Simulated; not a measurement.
**CaFe2P2: magnetic states**

Aim: for CaFe2P2, compare magnetic states.

Method: DFT PBEsol, scalar-relativistic, plane waves, PAW.

**1. The structure to begin with**

The structure is tetragonal, space group I4/mmm (No. 139). Conventional cell: a = 3.855 Å, b = 3.855 Å, c = 9.985 Å, α = 90.00°, β = 90.00°, γ = 90.00°. Ca (site symmetry 4/mmm) is surrounded by 8 P at 3.04 Å and 8 Fe at 3.15 Å. Around Fe (site symmetry -4m2) lie 4 P at 2.24 Å. 

Coordinates:

```
Ca Fe P
1.0
    -1.92750    1.92750    4.99250
     1.92750   -1.92750    4.99250
     1.92750    1.92750   -4.99250
Ca Fe P
1 2 2
Direct
  0.00000 0.00000 0.00000
  0.75000 0.25000 0.50000
  0.25000 0.75000 0.50000
  0.36430 0.36430 0.00000
  0.63570 0.63570 0.00000
```

The structure rests on an entry of the Crystallography Open Database; cell or positions may have been set otherwise for this series.

**2. Single point: CaFe2P2, no spin**

Input file input.yaml:

```yaml
crystal:
  lattice:
    - [-1.9275, 1.9275, 4.9925]
    - [1.9275, -1.9275, 4.9925]
    - [1.9275, 1.9275, -4.9925]
  atoms:
    - { symbol: Ca, position: [0.0, 0.0, 0.0] }
    - { symbol: Fe, position: [0.75, 0.25, 0.5] }
    - { symbol: Fe, position: [0.25, 0.75, 0.5] }
    - { symbol: P, position: [0.3643, 0.3643, 0.0] }
    - { symbol: P, position: [0.6357, 0.6357, 0.0] }
scf:
  occupations: { method: gaussian, width: 0.03 }
output: {}
hamiltonian:
  xc: pbesol
kpoints:
  mp_grid: { grid: [14, 14, 14] }
```

Run with:

```sh
$ dft run input.yaml --threads 4 --pin off --max-ram 12288MiB --backend cpu --events-out ev --progress --plain --runs-dir out
```

Log (excerpt; [...] marks lines left out):

```text
Warning: RAYON_NUM_THREADS=4 ignored (pool sized by the plan → 4); use --threads N
[...]
Pseudopotentials: kind: paw
Pseudopotential: Ca, paw, valence charge 10, recommended cutoff 420 eV (normal), Ca.paw
Pseudopotential: Fe, paw, valence charge 16, recommended cutoff 420 eV (normal), Fe.paw
Pseudopotential: P, paw, valence charge 5, recommended cutoff 420 eV (normal), P.paw
Functional definition: PBEsol
[...]
Crystal: 5 atoms, lattice volume = 74.194 Å³
Basis set: ecut = 420 eV, 1477 PW (Γ), FFT grids on a1+a3, a2+a3, a3
Bands: 31, of which v1, the nominal top of the filled ones, is band 26 counted from 1 (25 counted from 0)
Symmetry: 16 space group operations
Space group: I4/mmm (ITA 139), of the structure as read, at distance tolerance 4.2e-5 Å
k-points: 244 of 2744
[...]
SCF iter   1: F=—  HF=-12176.147674 eV  |F-HF|=—  |Δ(HF+E_count)|=         —  Δρ=6.94e-3  dr2=2.42e-2  ethr=1.77e-3  ⟨swp⟩=8.2  Hψ=36058  notcnv=0
[...]
SCF iter   8: F=-12176.139437 eV  HF=-12176.139437 eV  |F-HF|=1.08e-8  |Δ(HF+E_count)|=   2.09e-8  Δρ=4.96e-6  dr2=1.78e-8  ethr=1.92e-10  ⟨swp⟩=2.1  Hψ=15016  notcnv=0
[...]
SCF converged after 8 iterations
Free energy (F): -12176.139437 eV
[...]
E sigma→0 (E₀):  -12176.139010 eV
Entropy (-TS):   -0.000855 eV (-0.171 meV/atom)
Fermi energy:    12.867886 eV
[...]
```

Run time: 6.2 s. Hardware: 4 threads of Intel Xeon Platinum 8488C (Sapphire Rapids), shared host; peak memory 0.71 GiB.

**3. Single point: moments ++**

Against the reference cell of the series, starting moments are set anew.

Input file input.yaml:

```yaml
crystal:
  lattice:
    - [-1.9275, 1.9275, 4.9925]
    - [1.9275, -1.9275, 4.9925]
    - [1.9275, 1.9275, -4.9925]
  atoms:
    - { symbol: Ca, position: [0.0, 0.0, 0.0] }
    - { symbol: Fe, position: [0.75, 0.25, 0.5], spin: 2.0 }
    - { symbol: Fe, position: [0.25, 0.75, 0.5], spin: 2.0 }
    - { symbol: P, position: [0.3643, 0.3643, 0.0] }
    - { symbol: P, position: [0.6357, 0.6357, 0.0] }
magnetization:
  spin_polarized: true
scf:
  occupations: { method: gaussian, width: 0.03 }
output:
  populations: true
hamiltonian:
  xc: pbesol
kpoints:
  mp_grid: { grid: [14, 14, 14] }
```

Run with:

```sh
$ dft run input.yaml --threads 4 --pin off --max-ram 12288MiB --backend cpu --events-out ev --progress --plain --runs-dir out
```

Log (excerpt; [...] marks lines left out):

```text
Warning: RAYON_NUM_THREADS=4 ignored (pool sized by the plan → 4); use --threads N
[...]
[... 5 set-up lines as earlier in the session ...]
[...]
Crystal: 5 atoms, lattice volume = 74.194 Å³
Basis set: ecut = 420 eV, 1477 PW (Γ), FFT grids on a1+a3, a2+a3, a3
Bands: 34, of which v1, the nominal top of the filled ones, is band 26 counted from 1 (25 counted from 0)
[... 2 set-up lines as earlier in the session ...]
Magnetic group: BNS 139.531 (UNI 1191), of the structure as read, at distance tolerance 4.2e-5 Å
k-points: 244 of 2744
[...]
Starting moments: Σ|m| = 4 μB on 2 of 5 sites
[...]
WARN: the starting moments were not kept: the SCF closed with an absolute magnetisation of 9.2e-7 μB, where they sum to 4 μB in size (2 sites). That is at most 0.1 of that sum. Measured as dr2_m measures the in/out step, that magnetisation stands 1.1e-13 eV from none, at or under the [...]
SCF converged after 12 iterations
Magnetization: -0.0000 μB (26.0000 up, 26.0000 down)
Absolute magnetization: 0.0000 μB (∫|ρ↑−ρ↓|, with the PAW one-centre terms)
Spin contamination: 0.0000 ħ² per cell (⟨S²⟩ above its minimum at these occupations)
Per-site moments (μB) at R_I (Å): [(-8.67495894878403e-8, 1.255684236508838), (-7.26742596309193e-8, 0.9240173876791413), (-7.267425964584025e-8, 0.9240173876791413), (-1.6743863775453287e-8, 0.9240173876791415), (-1.674386391766322e-8, 0.9240173876791413)]
Free energy (F): -12176.139437 eV
[...]
E sigma→0 (E₀):  -12176.139010 eV
Entropy (-TS):   -0.000855 eV (-0.171 meV/atom)
Fermi energy:    12.867904 eV
[...]
--- Band table (eV; the first three rows and the last of 488) ---
[...]
--- Löwdin populations: 5 sites ---
  site symbol       q [e]    m [muB]
     0     Ca      8.4586    -0.0000
     1     Fe     15.8510    -0.0000
     2     Fe     15.8510    -0.0000
     3      P      5.3905    -0.0000
     4      P      5.3905    -0.0000
  spilling = 0.020357 (of n_electrons = 52.000000)
```

Run time: 19 s. Hardware: 4 threads of Intel Xeon Platinum 8488C (Sapphire Rapids), shared host; peak memory 1.1 GiB.

Site by site:

```tsv
atom	Löwdin electrons
Ca1	8.46
Fe2	15.85
Fe3	15.85
P4	5.39
P5	5.39
```

The Löwdin counts miss 1.06 of the 52 electrons, which the atomic orbitals do not span, so they are no charges.

**4. Single point: moments +−**

Against the reference cell of the series, starting moments are set anew.

Changes to input.yaml since step 3:

```diff
@@ -8,3 +8,3 @@
     - { symbol: Fe, position: [0.75, 0.25, 0.5], spin: 2.0 }
-    - { symbol: Fe, position: [0.25, 0.75, 0.5], spin: 2.0 }
+    - { symbol: Fe, position: [0.25, 0.75, 0.5], spin: -2.0 }
     - { symbol: P, position: [0.3643, 0.3643, 0.0] }
```

Run with:

```sh
$ dft run input.yaml --threads 4 --pin off --max-ram 12288MiB --backend cpu --events-out ev --progress --plain --runs-dir out
```

Log (excerpt; [...] marks lines left out):

```text
Warning: RAYON_NUM_THREADS=4 ignored (pool sized by the plan → 4); use --threads N
[...]
[... 5 set-up lines as earlier in the session ...]
[...]
Crystal: 5 atoms, lattice volume = 74.194 Å³
Basis set: ecut = 420 eV, 1477 PW (Γ), FFT grids on a1+a3, a2+a3, a3
Bands: 34, of which v1, the nominal top of the filled ones, is band 26 counted from 1 (25 counted from 0)
Symmetry: 8 space group operations
Space group: I-4m2 (ITA 119), of the structure as read, at distance tolerance 4.2e-5 Å
Magnetic group: BNS 139.538 (UNI 1198), of the structure as read, at distance tolerance 4.2e-5 Å
k-points: 244 of 2744 (time reversal used)
[...]
Starting moments: Σ|m| = 4 μB on 2 of 5 sites
[...]
WARN: the starting moments were not kept: the SCF closed with an absolute magnetisation of 2.3e-6 μB, where they sum to 4 μB in size (2 sites). That is at most 0.1 of that sum. Measured as dr2_m measures the in/out step, that magnetisation stands 3.6e-12 eV from none, at or under the [...]
SCF converged after 17 iterations
Magnetization: 0.0000 μB (26.0000 up, 26.0000 down)
Absolute magnetization: 0.0000 μB (∫|ρ↑−ρ↓|, with the PAW one-centre terms)
Spin contamination: 0.0000 ħ² per cell (⟨S²⟩ above its minimum at these occupations)
Per-site moments (μB) at R_I (Å): [(-1.3898632450566895e-9, 1.255684236508838), (-9.770531301327374e-7, 0.9240173876791413), (1.0214825069478986e-6, 0.9240173876791413), (-3.3898780537357285e-9, 0.9240173876791415), (-3.389878167239922e-9, 0.9240173876791413)]
Free energy (F): -12176.139437 eV
[...]
E sigma→0 (E₀):  -12176.139010 eV
Entropy (-TS):   -0.000855 eV (-0.171 meV/atom)
Fermi energy:    12.867916 eV
[...]
--- Band table (eV; the first three rows and the last of 488) ---
[...]
--- Löwdin populations: 5 sites ---
  site symbol       q [e]    m [muB]
     0     Ca      8.4586    -0.0000
     1     Fe     15.8510    -0.0000
     2     Fe     15.8509     0.0000
     3      P      5.3905    -0.0000
     4      P      5.3905    -0.0000
  spilling = 0.020357 (of n_electrons = 52.000000)
```

Run time: 80 s. Hardware: 4 threads of Intel Xeon Platinum 8488C (Sapphire Rapids), shared host; peak memory 1.5 GiB.

Per atom:

```tsv
atom	Löwdin electrons
Ca1	8.46
Fe2	15.85
Fe3	15.85
P4	5.39
P5	5.39
```

The Löwdin counts miss 1.06 of the 52 electrons, which the atomic orbitals do not span, so they are no charges.

**5. Single point: no spin**

Input file input.yaml:

```yaml
crystal:
  lattice:
    - [3.855, 3.855, 0.0]
    - [-3.855, 3.855, 0.0]
    - [1.9275, 1.9275, 4.9925]
  atoms:
    - { symbol: Ca, position: [0.0, 0.0, 0.0] }
    - { symbol: Ca, position: [0.5, 0.5, 0.0] }
    - { symbol: Fe, position: [0.0, 0.25, 0.5] }
    - { symbol: Fe, position: [0.5, 0.75, 0.5] }
    - { symbol: Fe, position: [0.0, 0.75, 0.5] }
    - { symbol: Fe, position: [0.5, 0.25, 0.5] }
    - { symbol: P, position: [0.1357, 0.5, 0.7286] }
    - { symbol: P, position: [0.6357, 0.0, 0.7286] }
    - { symbol: P, position: [0.3643, 0.0, 0.2714] }
    - { symbol: P, position: [0.8643, 0.5, 0.2714] }
scf:
  occupations: { method: gaussian, width: 0.03 }
output: {}
hamiltonian:
  xc: pbesol
kpoints:
  mp_grid: { grid: [10, 10, 10] }
```

Run with:

```sh
$ dft run input.yaml --threads 4 --pin off --max-ram 12288MiB --backend cpu --events-out ev --progress --plain --runs-dir out
```

Log (excerpt; [...] marks lines left out):

```text
Warning: RAYON_NUM_THREADS=4 ignored (pool sized by the plan → 4); use --threads N
[...]
[... 5 set-up lines as earlier in the session ...]
[...]
Crystal: 10 atoms, lattice volume = 148.387 Å³
Basis set: ecut = 420 eV, 2899 PW (Γ)
Bands: 62, of which v1, the nominal top of the filled ones, is band 52 counted from 1 (51 counted from 0)
[... 1 set-up line as earlier in the session ...]
Space group: I4/mmm (ITA 139), of the structure as read, at distance tolerance 5.3e-5 Å
k-points: 186 of 1000
[...]
SCF iter   1: F=—  HF=-24352.293355 eV  |F-HF|=—  |Δ(HF+E_count)|=         —  Δρ=7.17e-3  dr2=5.19e-2  ethr=1.77e-3  ⟨swp⟩=11.5  Hψ=56315  notcnv=0  defer=41
[...]
SCF iter   7: F=-24352.277720 eV  HF=-24352.277720 eV  |F-HF|=7.02e-8  |Δ(HF+E_count)|=   4.09e-7  Δρ=6.79e-6  dr2=8.73e-8  ethr=9.62e-11  ⟨swp⟩=2.0  Hψ=33546  notcnv=0
[...]
SCF converged after 7 iterations
Free energy (F): -24352.277720 eV
[...]
E sigma→0 (E₀):  -24352.276559 eV
Entropy (-TS):   -0.002321 eV (-0.232 meV/atom)
Fermi energy:    12.871987 eV
[...]
```

Run time: 17 s. Hardware: 4 threads of Intel Xeon Platinum 8488C (Sapphire Rapids), shared host; peak memory 1.4 GiB.

**6. Single point: moments +−+−**

Against the reference cell of the series, starting moments are set anew.

Input file input.yaml:

```yaml
crystal:
  lattice:
    - [3.855, 3.855, 0.0]
    - [-3.855, 3.855, 0.0]
    - [1.9275, 1.9275, 4.9925]
  atoms:
    - { symbol: Ca, position: [0.0, 0.0, 0.0] }
    - { symbol: Ca, position: [0.5, 0.5, 0.0] }
    - { symbol: Fe, position: [0.0, 0.25, 0.5], spin: 2.0 }
    - { symbol: Fe, position: [0.5, 0.75, 0.5], spin: -2.0 }
    - { symbol: Fe, position: [0.0, 0.75, 0.5], spin: 2.0 }
    - { symbol: Fe, position: [0.5, 0.25, 0.5], spin: -2.0 }
    - { symbol: P, position: [0.1357, 0.5, 0.7286] }
    - { symbol: P, position: [0.6357, 0.0, 0.7286] }
    - { symbol: P, position: [0.3643, 0.0, 0.2714] }
    - { symbol: P, position: [0.8643, 0.5, 0.2714] }
magnetization:
  spin_polarized: true
scf:
  occupations: { method: gaussian, width: 0.03 }
output:
  populations: true
hamiltonian:
  xc: pbesol
kpoints:
  mp_grid: { grid: [10, 10, 10] }
```

Run with:

```sh
$ dft run input.yaml --threads 4 --pin off --max-ram 12288MiB --backend cpu --events-out ev --progress --plain --runs-dir out
```

Log (excerpt; [...] marks lines left out):

```text
[...]
WARN: the starting moments were not kept: the SCF closed with an absolute magnetisation of 4.5e-5 μB, where they sum to 8 μB in size (4 sites). That is at most 0.1 of that sum. Measured as dr2_m measures the in/out step, that magnetisation stands 6.8e-10 eV from none, at or under the [...]
SCF converged after 15 iterations
Magnetization: 0.0000 μB (52.0000 up, 52.0000 down)
Absolute magnetization: 0.0000 μB (∫|ρ↑−ρ↓|, with the PAW one-centre terms)
Spin contamination: 0.0000 ħ² per cell (⟨S²⟩ above its minimum at these occupations)
[...]
Free energy (F): -24352.277720 eV
[...]
E sigma→0 (E₀):  -24352.276559 eV
Entropy (-TS):   -0.002321 eV (-0.232 meV/atom)
Fermi energy:    12.871956 eV
[...]
--- Band table (eV; the first three rows and the last of 372) ---
[...]
--- Löwdin populations: 10 sites ---
  site symbol       q [e]    m [muB]
     0     Ca      8.4586    -0.0000
     1     Ca      8.4586    -0.0000
     2     Fe     15.8509     0.0000
     3     Fe     15.8509    -0.0000
     4     Fe     15.8509     0.0000
     5     Fe     15.8509    -0.0000
     6      P      5.3906    -0.0000
     7      P      5.3906    -0.0000
     8      P      5.3906    -0.0000
     9      P      5.3906    -0.0000
  spilling = 0.020357 (of n_electrons = 104.000000)
```

Run time: 1.8 min. Hardware: 4 threads of Intel Xeon Platinum 8488C (Sapphire Rapids), shared host; peak memory 3.5 GiB.

By site:

```tsv
atom	Löwdin electrons
Ca1	8.46
Ca2	8.46
Fe3	15.85
Fe4	15.85
Fe5	15.85
Fe6	15.85
P7	5.39
P8	5.39
P9	5.39
P10	5.39
```

The Löwdin counts miss 2.12 of the 104 electrons, which the atomic orbitals do not span, so they are no charges.

**7. Results**

```
step    k mesh  volume (Å³/atom)  pressure (GPa)  energy above the lowest (meV/atom)  gap on the mesh (eV)     time
   2  14×14×14             14.84             n/a                                 0.0                   n/a    6.2 s
   3  14×14×14             14.84             n/a                                 0.0                  0.00     19 s
   4  14×14×14             14.84             n/a                                 0.0                  0.00     80 s
   5  10×10×10             14.84             n/a                                 0.1                   n/a     17 s
   6  10×10×10             14.84             n/a                                 0.1                  0.00  1.8 min
```

All runs end in the same magnetic state. The starting moments died out in steps 3, 4, 6.
